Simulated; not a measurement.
# MnCo: from a guess to a relaxed structure

The task: take a trial cell of MnCo to zero force and stress.

Program: an electronic-structure code. Level of theory: DFT PBE, scalar-relativistic, plane waves, PAW. These are calculated values, not measurements.

## Step 1: Starting point

The structure is cubic, space group Fm-3m (No. 225). The conventional cell has a = 4.528 Å, b = 4.528 Å, c = 4.528 Å, α = 90.00°, β = 90.00°, γ = 90.00°. Mn (site symmetry m-3m) is surrounded by 6 Co at 2.26 Å. Co (site symmetry m-3m) has 6 Mn at 2.26 Å as nearest neighbours.

Coordinates:

```
Mn Co
1.0
     0.00000    2.26419    2.26419
     2.26419    0.00000    2.26419
     2.26419    2.26419    0.00000
Mn Co
1 1
Direct
  0.00000 0.00000 0.00000
  0.50000 0.50000 0.50000
```

The cell is invented: species swapped into a database cell of MnSe (Fm-3m, No. 225), with Co on the Se sites. Lengths come from tabulated atomic sizes and are only a guess.

## Step 2: A first look at the guess

File input.yaml:

```yaml
crystal:
  lattice:
    - [0.0, 2.2641882, 2.2641882]
    - [2.2641882, 0.0, 2.2641882]
    - [2.2641882, 2.2641882, 0.0]
  atoms:
    - { symbol: Mn, position: [0.0, 0.0, 0.0], spin: 4.0 }
    - { symbol: Co, position: [0.5, 0.5, 0.5], spin: 3.0 }
basis:
  ecutwfc: 420
kpoints:
  mp_grid: { grid: [6, 6, 6] }
hamiltonian:
  xc: pbe
scf:
  occupations: { method: gaussian, width: 0.1 }
  lower_state_search: "off"
output:
  forces: true
  stress: true
  eigenvalues: true
  populations: true
magnetization:
  spin_polarized: true
```

Started as:

```sh
$ dft run input.yaml --threads 1 --pin off --max-ram 2560MiB --backend cpu --events-out ev --progress --plain --runs-dir out
```

The program printed, shortened:

```text
Warning: RAYON_NUM_THREADS=1 ignored (pool sized by the plan → 1); use --threads N
[...]
Pseudopotentials: kind: paw
Pseudopotential: Mn, paw, valence charge 15, recommended cutoff 420 eV (normal), Mn.paw
Pseudopotential: Co, paw, valence charge 17, recommended cutoff 420 eV (normal), Co.paw
Functional definition: PBE
[...]
Crystal: 2 atoms, lattice volume = 23.215 Å³
Basis set: ecut = 420 eV, 459 PW (Γ), exchange–correlation on 48×48×48 points (8 copies of the dense FFT grid, shifted against one another)
Bands: 24, of which v1, the nominal top of the filled ones, is band 16 counted from 1 (15 counted from 0)
Symmetry: 48 space group operations
Space group: Fm-3m (ITA 225), of the structure as read, at distance tolerance 2.9e-5 Å
Magnetic group: BNS 225.116 (UNI 1618), of the structure as read, at distance tolerance 2.9e-5 Å
k-points: 16 of 216
[...]
Starting moments: Σ|m| = 7 μB on 2 of 2 sites
[...]
SCF iter   1: F=—  HF=-9022.327137 eV  |F-HF|=—  |Δ(HF+E_count)|=         —  Δρ=1.39e-1 (↑1.06e-1 ↓1.39e-1)  dr2=6.94e-1  dr2_m=3.08e0  M=4.762 μB ∫|m|=4.779 μB  β_m=0.30  ethr=2.17e-3  ⟨swp⟩=1.0  Hψ=3772  notcnv=0
[...]
spin=Collinear: Kerker preconditioning applied to the charge; magnetization (m = ρ↑ − ρ↓) channel mixes plain (no charge-response kernel on spin).
spin-set hold released at iteration 1 (the charge has settled, or the pull on large starting moments outlasts its swing): the magnetisation degrees of freedom join the quasi-Newton model from the next iteration; the mixer history was flushed
[...]
SCF iter  21: F=-9023.280248 eV  HF=-9023.280248 eV  |F-HF|=5.73e-9  |Δ(HF+E_count)|=   4.38e-8  Δρ=3.96e-6 (↑2.65e-6 ↓3.96e-6)  dr2=6.83e-9  dr2_m=1.33e-10  M=2.464 μB ∫|m|=2.539 μB  ethr=3.13e-10  ⟨swp⟩=3.0  Hψ=2480  notcnv=0
[...]
SCF converged after 21 iterations
Magnetization: 2.4644 μB (17.2322 up, 14.7678 down)
Absolute magnetization: 2.5398 μB (∫|ρ↑−ρ↓|, with the PAW one-centre terms)
Spin contamination: 0.0952 ħ² per cell (⟨S²⟩ above its minimum at these occupations)
Per-site moments (μB) at R_I (Å): [(2.079576456980807, 0.9339776325000001), (0.2738589366705918, 0.9339776325000001)]
Free energy (F): -9023.280248 eV
[...]
E sigma→0 (E₀):  -9023.274955 eV
Entropy (-TS):   -0.010586 eV (-5.293 meV/atom)
Fermi energy:    18.084572 eV
[...]
--- Forces (eV/Å), atoms counted from 1 ---
  atom   1  Mn    -0.00000000     0.00000000     0.00000000
  atom   2  Co     0.00000000    -0.00000000     0.00000000
[...]
--- Stress (GPa, compression-positive) ---
       15.420583       0.000000      -0.000000
        0.000000      15.420583       0.000000
       -0.000000       0.000000      15.420583
  P = ⅓ Tr σ = 15.4206 GPa (154.206 kbar)
--- Band table (eV; the first three rows and the last of 32) ---
  k-point 0 ↑: bands = ["-76.9191", "-62.1483", "-40.2362", "-40.2362", "-40.2362", "-30.8886", "-30.8886", "-30.8886", "9.6155", "13.9837", "13.9837", "14.1417", "14.1417", "14.1417", "18.5307", "18.5307", "18.5307", "19.9475", "19.9475", "30.7602", "31.3794", "31.3794", "31.3794", "36.2847"]
[...]
--- Löwdin populations: 2 sites ---
  site symbol       q [e]    m [muB]
     0     Mn     14.8078     2.2730
     1     Co     16.8516     0.2347
  spilling = 0.010645 (of n_electrons = 32.000000)
```

It took 2.9 s on 1 thread of Intel Xeon at 2.70GHz, shared host; peak memory 0.32 GiB.

Site by site:

```csv
atom,moment in the atom's sphere (μB),Löwdin electrons
Mn1,2.08,14.81
Co2,0.27,16.85
```

The Löwdin counts miss 0.34 of the 32 electrons, which the atomic orbitals do not span, so they are no charges.

Read-out: pressure 15.4 GPa, largest force 0.00 eV/Å, gap on this mesh none (metal). A cheap, loose relaxation comes first.

## Step 3: Coarse relaxation

Edit input.yaml of step 2 so:

```diff
@@ -24 +24,6 @@
   spin_polarized: true
+relax:
+  adjacent_minimum: "off"
+  f_tol: 0.04
+  max_steps: 70
+  cell: { stress_tol: 0.4 }
```

Started as:

```sh
$ dft run input.yaml --threads 1 --pin off --max-ram 2560MiB --backend cpu --events-out ev --progress --plain --runs-dir out
```

The program printed:

```text
Warning: RAYON_NUM_THREADS=1 ignored (pool sized by the plan → 1); use --threads N
Engine: dft, x86_64-unknown-linux-gnu
[... 4 set-up lines as earlier in the session ...]
  parameter kappa = 0.804
  parameter beta = 0.06672455060314922
  exchange = pbe_x(kappa = kappa, mu = beta*pi^2/3)
  correlation = pbe_c(beta = beta)
Crystal: 2 atoms, lattice volume = 23.215 Å³
Basis set: ecut = 420 eV, 459 PW (Γ), exchange–correlation on 48×48×48 points (8 copies of the dense FFT grid, shifted against one another)
Bands: 24, of which v1, the nominal top of the filled ones, is band 16 counted from 1 (15 counted from 0)
[... 2 set-up lines as earlier in the session ...]
Magnetic group: BNS 225.116 (UNI 1618), of the structure as read, at distance tolerance 2.9e-5 Å
k-points: 16 of 216
Non-local potential: Mn, projectors of the file, l = 0: 3, l = 1: 2, l = 2: 3, l = 3: 1
Non-local potential: Co, projectors of the file, l = 0: 3, l = 1: 2, l = 2: 3, l = 3: 1
PAW form: soft (Blöchl's): semilocal exchange-correlation on the pseudo side does not see the compensation charge
PAW one-centre angular grid: Mn, 590 points (default); XC on 64 Gauss nodes
PAW one-centre angular grid: Co, 590 points (default); XC on 64 Gauss nodes
Initial density: superposition of atomic densities (chi_scale 0.1, normalization cell)
Starting moments: Σ|m| = 7 μB on 2 of 2 sites
Initial wavefunctions: pseudopotential atomic-orbital guess
Functional: x = pbe(κ = 0.804, μ = 0.2195149727645171), c = pbe(β = 0.06672455060314922)
iter 1 solved again at ethr=2.17e-3 eV; its pass at ethr=3.10e-3 eV (dr2=6.93e-1 eV) is discarded
SCF iter   1: F=—  HF=-9022.327137 eV  |F-HF|=—  |Δ(HF+E_count)|=         —  Δρ=1.39e-1 (↑1.06e-1 ↓1.39e-1)  dr2=6.94e-1  dr2_m=3.08e0  M=4.762 μB ∫|m|=4.779 μB  β_m=0.30  ethr=2.17e-3  ⟨swp⟩=1.0  Hψ=3772  notcnv=0
Mixer restart at iter 1: flushing history
preconditioner: auto → Kerker (q_TF=auto, 2.878 Å⁻¹)  [metal: Δε(μ)=0.080 eV  Ē_g=10.317 eV  σ=0.100 eV  W_gap=0.43  n_scr=14 (ndim 8)  ℏωp=30.8 eV  f_vac=0.000  D(μ)=2.97/eV (n_scr^D=58)]
spin=Collinear: Kerker preconditioning applied to the charge; magnetization (m = ρ↑ − ρ↓) channel mixes plain (no charge-response kernel on spin).
spin-set hold released at iteration 1 (the charge has settled, or the pull on large starting moments outlasts its swing): the magnetisation degrees of freedom join the quasi-Newton model from the next iteration; the mixer history was flushed
SCF iter   2: F=—  HF=-9022.653306 eV  |F-HF|=—  |Δ(HF+E_count)|=   3.26e-1  Δρ=9.05e-2 (↑9.05e-2 ↓7.21e-2)  dr2=5.81e-1  dr2_m=1.22e0  M=4.717 μB ∫|m|=4.760 μB  β_m=0.44  ethr=2.17e-3  ⟨swp⟩=2.2  Hψ=1138  notcnv=0
SCF iter   3: F=—  HF=-9023.117382 eV  |F-HF|=—  |Δ(HF+E_count)|=   4.64e-1  Δρ=1.87e-1 (↑9.82e-2 ↓1.87e-1)  dr2=6.14e0  dr2_m=3.08e0  M=3.766 μB ∫|m|=3.805 μB  β_m=0.13  ethr=1.81e-3  ⟨swp⟩=2.5  Hψ=1433  notcnv=0  defer=38  recentre
SCF iter   4: F=—  HF=-9022.851404 eV  |F-HF|=—  |Δ(HF+E_count)|=   2.66e-1  Δρ=6.13e-2 (↑6.13e-2 ↓5.00e-2)  dr2=3.96e-1  dr2_m=5.34e-1  M=4.593 μB ∫|m|=4.633 μB  β_m=0.42  ethr=1.81e-3  ⟨swp⟩=2.4  Hψ=1202  notcnv=0  defer=55
SCF iter   5: F=—  HF=-9023.149586 eV  |F-HF|=—  |Δ(HF+E_count)|=   2.98e-1  Δρ=3.64e-2 (↑3.34e-2 ↓3.64e-2)  dr2=1.82e-2  dr2_m=2.54e-1  M=3.388 μB ∫|m|=3.491 μB  β_m=0.71  ethr=1.24e-3  ⟨swp⟩=2.1  Hψ=1112  notcnv=0  defer=59
SCF iter   6: F=—  HF=-9023.167174 eV  |F-HF|=—  |Δ(HF+E_count)|=   1.76e-2  Δρ=3.50e-2 (↑3.50e-2 ↓3.33e-2)  dr2=1.89e-2  dr2_m=2.41e-1  M=3.280 μB ∫|m|=3.381 μB  β_m=0.86  ethr=5.67e-5  ⟨swp⟩=1.2  Hψ=857  notcnv=0  defer=59
SCF iter   7: F=—  HF=-9023.179432 eV  |F-HF|=—  |Δ(HF+E_count)|=   1.23e-2  Δρ=3.66e-2 (↑3.26e-2 ↓3.66e-2)  dr2=2.70e-2  dr2_m=2.49e-1  M=3.230 μB ∫|m|=3.317 μB  β_m=0.93  ethr=5.67e-5  ⟨swp⟩=2.0  Hψ=963  notcnv=0  defer=59
SCF iter   8: F=—  HF=-9023.213243 eV  |F-HF|=—  |Δ(HF+E_count)|=   3.38e-2  Δρ=3.08e-2 (↑2.55e-2 ↓3.08e-2)  dr2=2.42e-2  dr2_m=1.64e-1  M=3.052 μB ∫|m|=3.130 μB  β_m=0.16  ethr=5.67e-5  ⟨swp⟩=1.5  Hψ=864  notcnv=0  defer=59
SCF iter   9: F=—  HF=-9023.233274 eV  |F-HF|=—  |Δ(HF+E_count)|=   2.00e-2  Δρ=2.50e-2 (↑2.02e-2 ↓2.50e-2)  dr2=1.09e-2  dr2_m=1.06e-1  M=2.915 μB ∫|m|=2.991 μB  β_m=0.21  ethr=5.67e-5  ⟨swp⟩=1.6  Hψ=867  notcnv=0  defer=59
SCF iter  10: F=—  HF=-9023.272268 eV  |F-HF|=—  |Δ(HF+E_count)|=   3.90e-2  Δρ=2.37e-2 (↑8.62e-3 ↓2.37e-2)  dr2=6.76e-2  dr2_m=4.74e-2  M=2.525 μB ∫|m|=2.597 μB  β_m=0.52  ethr=3.41e-5  ⟨swp⟩=2.1  Hψ=1332  notcnv=0  defer=60
SCF iter  11: F=—  HF=-9023.270298 eV  |F-HF|=—  |Δ(HF+E_count)|=   1.97e-3  Δρ=1.12e-2 (↑8.06e-3 ↓1.12e-2)  dr2=6.03e-3  dr2_m=1.60e-2  M=2.301 μB ∫|m|=2.364 μB  β_m=0.76  ethr=3.41e-5  ⟨swp⟩=2.6  Hψ=1424  notcnv=0  defer=60
SCF iter  12: F=—  HF=-9023.278458 eV  |F-HF|=—  |Δ(HF+E_count)|=   8.16e-3  Δρ=1.67e-2 (↑1.65e-3 ↓1.67e-2)  dr2=5.54e-2  dr2_m=1.43e-2  M=2.437 μB ∫|m|=2.507 μB  β_m=0.88  ethr=1.89e-5  ⟨swp⟩=2.1  Hψ=1124  notcnv=0  defer=60  recentre
SCF iter  13: F=—  HF=-9023.280016 eV  |F-HF|=—  |Δ(HF+E_count)|=   1.56e-3  Δρ=1.64e-2 (↑4.46e-3 ↓1.64e-2)  dr2=6.70e-2  dr2_m=1.36e-2  M=2.464 μB ∫|m|=2.536 μB  β_m=0.94  ethr=1.89e-5  ⟨swp⟩=1.1  Hψ=755  notcnv=0  defer=60
SCF iter  14: F=—  HF=-9023.278954 eV  |F-HF|=—  |Δ(HF+E_count)|=   1.06e-3  Δρ=6.34e-3 (↑1.68e-3 ↓6.34e-3)  dr2=5.58e-3  dr2_m=3.07e-3  M=2.424 μB ∫|m|=2.494 μB  β_m=0.97  ethr=1.89e-5  ⟨swp⟩=1.6  Hψ=855  notcnv=0  defer=60
SCF iter  15: F=—  HF=-9023.280061 eV  |F-HF|=—  |Δ(HF+E_count)|=   1.11e-3  Δρ=5.07e-3 (↑5.07e-3 ↓2.96e-3)  dr2=5.58e-3  dr2_m=2.08e-3  M=2.422 μB ∫|m|=2.494 μB  β_m=0.98  ethr=1.74e-5  ⟨swp⟩=2.0  Hψ=1112  notcnv=0  defer=60
SCF iter  16: F=—  HF=-9023.280745 eV  |F-HF|=—  |Δ(HF+E_count)|=   6.85e-4  Δρ=6.80e-3 (↑3.46e-3 ↓6.80e-3)  dr2=1.66e-2  dr2_m=1.65e-3  M=2.438 μB ∫|m|=2.513 μB  β_m=0.99  ethr=1.74e-5  ⟨swp⟩=2.2  Hψ=968  notcnv=0  defer=60
SCF iter  17: F=—  HF=-9023.280133 eV  |F-HF|=—  |Δ(HF+E_count)|=   6.12e-4  Δρ=2.26e-3 (↑1.42e-3 ↓2.26e-3)  dr2=8.00e-4  dr2_m=5.57e-4  M=2.456 μB ∫|m|=2.531 μB  β_m=1.00  ethr=1.74e-5  ⟨swp⟩=1.0  Hψ=719  notcnv=0  defer=60
SCF iter  18: F=—  HF=-9023.280227 eV  |F-HF|=—  |Δ(HF+E_count)|=   9.35e-5  Δρ=2.26e-4 (↑1.39e-4 ↓2.26e-4)  dr2=2.17e-5  dr2_m=1.45e-6  M=2.465 μB ∫|m|=2.541 μB  β_m=1.00  ethr=2.50e-6  ⟨swp⟩=1.3  Hψ=746  notcnv=0  defer=60
SCF iter  19: F=—  HF=-9023.280248 eV  |F-HF|=—  |Δ(HF+E_count)|=   2.11e-5  Δρ=2.88e-5 (↑2.88e-5 ↓1.92e-5)  dr2=2.00e-7  dr2_m=4.14e-8  M=2.464 μB ∫|m|=2.540 μB  β_m=1.00  ethr=6.77e-8  ⟨swp⟩=1.4  Hψ=756  notcnv=0  defer=60
SCF iter  20: F=—  HF=-9023.280248 eV  |F-HF|=—  |Δ(HF+E_count)|=   1.02e-7  Δρ=3.12e-5 (↑3.12e-5 ↓3.04e-5)  dr2=7.30e-7  dr2_m=1.84e-9  M=2.464 μB ∫|m|=2.539 μB  β_m=1.00  ethr=3.13e-10  ⟨swp⟩=8.4  Hψ=3569  notcnv=0
SCF iter  21: F=-9023.280248 eV  HF=-9023.280248 eV  |F-HF|=5.73e-9  |Δ(HF+E_count)|=   4.38e-8  Δρ=3.96e-6 (↑2.65e-6 ↓3.96e-6)  dr2=6.83e-9  dr2_m=1.33e-10  M=2.464 μB ∫|m|=2.539 μB  ethr=3.13e-10  ⟨swp⟩=3.0  Hψ=2480  notcnv=0
SCF 1 converged in 21 iterations: F = -9023.280248 eV  dr2 = 6.83e-9
relax step   1: F+E_penalty+E_count = -9023.28024775 eV  Δ(F+E_penalty+E_count) = +0.000e0 eV  max|allowed force component| = 9.834e-29 eV/Å  Δτ_max = 0.0000 Å  P = +15.421 GPa  Ω = 23.215 Å³  (21 SCF iters, dr2 threshold 1.00e-7 eV, accepted)
[... 17 lines left out ...]
relax step   2: F+E_penalty+E_count = -9023.34598452 eV  Δ(F+E_penalty+E_count) = -6.574e-2 eV  max|allowed force component| = 3.471e-29 eV/Å  Δτ_max = 0.0000 Å  P = +6.972 GPa  Ω = 24.178 Å³  energy of the carried Pulay correction = -6.340e-4 eV  (9 SCF iters, dr2 threshold 2.00e-7 eV, accepted)
[... 17 lines left out ...]
relax step   3: F+E_penalty+E_count = -9023.36613713 eV  Δ(F+E_penalty+E_count) = -2.015e-2 eV  max|allowed force component| = 4.318e-28 eV/Å  Δτ_max = 0.0000 Å  P = +1.048 GPa  Ω = 25.034 Å³  energy of the carried Pulay correction = -1.177e-3 eV  (11 SCF iters, dr2 threshold 2.00e-7 eV, accepted)
[... 14 lines left out ...]
relax step   4: F+E_penalty+E_count = -9023.36662090 eV  Δ(F+E_penalty+E_count) = -4.838e-4 eV  max|allowed force component| = 3.510e-29 eV/Å  Δτ_max = 0.0000 Å  P = +0.057 GPa  Ω = 25.207 Å³  energy of the carried Pulay correction = -1.284e-3 eV  (9 SCF iters, dr2 threshold 2.00e-7 eV, accepted)
[... 14 lines left out ...]
relax step   5: F+E_penalty+E_count = -9023.36857166 eV  Δ(F+E_penalty+E_count) = -1.951e-3 eV  max|allowed force component| = 7.442e-29 eV/Å  Δτ_max = 0.0000 Å  P = +0.232 GPa  Ω = 25.207 Å³  stress off target by 2.32e-1 GPa  SCF on the basis re-selected at this cell (its energy is not comparable with the rows above)  (9 SCF iters)
basis re-selected at this cell: Δ(F+E_penalty+E_count) = -1.951e-3 eV, ΔP = +0.174 GPa vs the last step (what re-selecting the basis moved, of the pressure what is left beyond the Pulay correction that the steps carried, after the strain that the cell walked since its last selection, with what the two solves' SCF thresholds leave and, on support functions, any second-order correction that the steps lacked; it is no measure of the basis error at this ecutwfc). This SCF's stress stands 2.32e-1 GPa from its target on what of the cell is left free (relax.cell.stress_tol is 4.00e-1 GPa) and its largest allowed force component is 7.44e-29 eV/Å (relax.f_tol is 4.00e-2 eV/Å): within both
SCF converged after 9 iterations
Magnetization: 2.6015 μB (17.3008 up, 14.6992 down)
Absolute magnetization: 2.7134 μB (∫|ρ↑−ρ↓|, with the PAW one-centre terms)
Spin contamination: 0.1402 ħ² per cell (⟨S²⟩ above its minimum at these occupations)
Per-site moments (μB) at R_I (Å): [(2.3188963303333012, 0.959967407786956), (0.18094984880874565, 0.959967407786956)]
Free energy (F): -9023.368572 eV
Harris-Foulkes:  -9023.368572 eV  (|F-HF|=2.22e-10)
Internal energy: -9023.355439 eV  (E = F + TS)
E sigma→0 (E₀):  -9023.362006 eV
Entropy (-TS):   -0.013132 eV (-6.566 meV/atom)
Fermi energy:    16.305633 eV
--- Per-component energies (eV) ---
  E_band       = -494.322538
  E_kinetic    = 762.776349
  E_local      = -4968.041042  (includes V_loc(G=0)·N_el)
  E_nonlocal   = 700.988063
  E_hartree    = 2078.313433
  E_xc         = -272.353600
  E_vxc        = -350.253467  (∫ρ·V_xc dr)
  E_paw        = -2819.904384  (= ΣΔE_a)
  E_vpaw       = -796.420768  (= ΣTr[D̂ρ^β])
  E_aug_tail   = 0.000042  (compensation charges beyond the density's cutoff)
  E_ewald      = -4505.134300
  E_smearing   = -0.013132  (= −TS)
  E_closure    = -0.000000  (closes the sum)
  Σ components = -9023.368572   (vs F -9023.368572, Δ=0.00e0)
--- Forces (eV/Å), atoms counted from 1 ---
  atom   1  Mn    -0.00000000     0.00000000     0.00000000
  atom   2  Co     0.00000000    -0.00000000    -0.00000000
  max |Σ_I F_I| component: 1.46e-28 eV/Å
--- Stress (GPa, compression-positive) ---
        0.231854       0.000000       0.000000
        0.000000       0.231854       0.000000
        0.000000       0.000000       0.231854
  P = ⅓ Tr σ = 0.2319 GPa (2.319 kbar)
--- Band table (eV; the first three rows and the last of 32) ---
  k-point 0 ↑: bands = ["-78.4607", "-63.9885", "-41.7710", "-41.7710", "-41.7710", "-32.7244", "-32.7244", "-32.7244", "8.3048", "12.6026", "12.6026", "12.7603", "12.7603", "12.7603", "16.6573", "16.6573", "16.6573", "17.9177", "17.9177", "28.6677", "28.6677", "28.6677", "28.8662", "33.5974"]
  k-point 1 ↑: bands = ["-78.4602", "-63.9879", "-41.7731", "-41.7710", "-41.7710", "-32.7349", "-32.7275", "-32.7275", "8.9341", "12.7246", "12.8346", "12.8346", "13.0439", "13.0439", "16.4348", "16.4721", "16.4721", "17.3866", "17.3866", "25.0434", "28.6654", "28.6654", "29.4213", "33.6553"]
  k-point 2 ↑: bands = ["-78.4594", "-63.9869", "-41.7774", "-41.7710", "-41.7710", "-32.7557", "-32.7335", "-32.7335", "10.6178", "12.6846", "13.4900", "13.4900", "13.7971", "13.7971", "15.9242", "15.9242", "16.0675", "16.1824", "16.1824", "20.2688", "28.9067", "28.9067", "30.5479", "31.3136"]
  k-point 15 ↓: bands = ["-78.2076", "-61.3195", "-41.5440", "-41.5394", "-41.5341", "-30.1443", "-30.1358", "-30.1342", "12.8996", "13.5568", "14.0342", "14.1971", "14.4914", "15.7879", "16.9156", "17.1766", "17.9247", "17.9951", "18.7600", "20.5902", "22.1121", "22.3174", "30.9761", "32.8506"]
--- Relaxed structure (4 steps of the walk, 4 accepted, 1 SCFs on fresh bases) ---
  F+E_penalty+E_count = -9023.36857166 eV   max|allowed force component| = 7.442e-29 eV/Å   (the final SCF, on the basis selected at the relaxed cell)
  cell:  # Å, volume = 25.2074 Å³
    - [-2.0190411632430873e-33, 2.327193715847166, 2.327193715847166]
    - [2.327193715847166, -2.0381488179500257e-33, 2.327193715847166]
    - [2.327193715847166, 2.327193715847166, -1.2547353631005392e-33]
  atoms:
    - { symbol: Mn, position: [1.9936056142005182e-36, -2.4366290840122e-36, -4.8732581680840343e-36] }
    - { symbol: Co, position: [0.5, 0.5, 0.5] }
--- Löwdin populations: 2 sites ---
  site symbol       q [e]    m [muB]
     0     Mn     14.7672     2.5175
     1     Co     16.8774     0.1323
  spilling = 0.011104 (of n_electrons = 32.000000)
```

Run time: 9.3 s. Hardware: 1 thread of Intel Xeon at 2.70GHz, shared host; peak memory 0.34 GiB.

Relaxation path:

```csv
step,E - E(step 1) (eV/cell),largest force component (eV/Å),pressure (GPa),volume (Å³)
1,0.0000,0.0000,15.42,23.21
2,-0.0657,0.0000,6.97,24.18
3,-0.0859,0.0000,1.05,25.03
4,-0.0864,0.0000,0.06,25.21
5,-0.0883,0.0000,0.23,25.21
```

Step 1 is the start. Step 5 repeats the geometry before it on a plane-wave basis chosen anew for that cell, so its energy need not be comparable with the rows above.

Lengths and angles in the start's conventional setting:

|  | before | after | change |
| --- | --- | --- | --- |
| a (Å) | 4.528 | 4.654 | +2.8 % |
| b (Å) | 4.528 | 4.654 | +2.8 % |
| c (Å) | 4.528 | 4.654 | +2.8 % |
| volume (Å³/atom) | 11.61 | 12.60 | +8.6 % |
| shortest distance (Å) | 2.264 | 2.327 | +2.8 % |
| space group (0.01 Å) | Fm-3m | Fm-3m | same |

The run keeps the 48 symmetry operations of the start, so it could not have lowered the symmetry.

Site by site:

| atom | moment in the atom's sphere (μB) | Löwdin electrons |
| --- | --- | --- |
| Mn1 | 2.32 | 14.77 |
| Co2 | 0.18 | 16.88 |

The Löwdin counts miss 0.36 of the 32 electrons, which the atomic orbitals do not span, so they are no charges.

[end of part 1 of 2]
